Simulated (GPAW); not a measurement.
Runs of GPAW 26.7.0 on InSb3. Symmetry: Pm-3m, No. 221, cubic system. Conventional cell: a = 4.806 Å, b = 4.806 Å, c = 4.806 Å, α = 90.00°, β = 90.00°, γ = 90.00°. Around Sb (site symmetry 4/mmm) lie 8 Sb at 3.40 Å and 4 In at 3.40 Å. In (site symmetry m-3m) is surrounded by 12 Sb at 3.40 Å. The cell comes from a database or a generator and needn't be the stable form of this composition.

| task | level | potentials or basis | cell | k mesh | smearing | band path | band points | optimizer | fmax | max steps | gap on the mesh (eV) | pressure (GPa) |
| --- | --- | --- | --- | --- | --- | --- | --- | --- | --- | --- | --- | --- |
| single point | TB-mBJ | GPAW PAW data sets for LDA (gpaw-data 1.2.1), pw | as given | 6 × 6 × 6 | fermi-dirac 0.05 eV | - | - | - | - | - | none | - |
| single point | LDA | the program's PAW data sets (release 1.2.1) made for this functional, pw | as given | 6 × 6 × 6 | gaussian 0.05 eV | - | - | - | - | - | none | (a) |
| band structure | PBEsol | PAW data sets generated in the run's folder for this functional, pw | as given | 6 × 6 × 6 | fermi-dirac 0.05 eV | GXMGRX,MR | 100 | - | - | - | - | -3.0 |
| relaxation of cell and atoms | PBEsol+D3(BJ)+ATM | PAW data sets generated in the run's folder for this functional, pw | relaxed | 5 × 5 × 5 | fermi-dirac 0.05 eV | - | - | BFGS | 0.02 eV/Å | 60 | none | -0.1 |
| single point | PBE | GPAW PAW data sets (gpaw-data 1.2.1), pw | as given | 6 × 6 × 6 | gaussian 0.05 eV | - | - | - | - | - | none | -0.1 |

Alike in all rows: no spin polarisation; cutoff (eV) 600.

**Question.** Estimate the missing entries.

**Answer.** (a) -4.1.

Caveats: a model potential gives levels but no total energy (some runs); the PAW data sets were made with another functional, which shifts forces and pressure a little (some runs); the real-space grid changes only in steps as the cell moves (some runs); pairwise dispersion overbinds metals, which lowers pressure and volume (some runs).

A k mesh can miss the band edges, and the runs leave out spin-orbit coupling on In, Sb.

A gap of «none» marks a metal or a gap under the smearing width.

Not every run made on this cell is shown here.

Timing: 5 timed runs behind this (inputs of 4 atoms) took 52 s to 5.7 min of wall time each (median 98 s), on one thread of various Arm Neoverse and Intel Xeon processors. Among them: PBE single point, 52 s; LDA single point, 69 s; TB-mBJ single point, 3.4 min; PBEsol band structure, 5.7 min. This isn't a like-for-like benchmark. The hosts were shared with other jobs, which can slow a run.
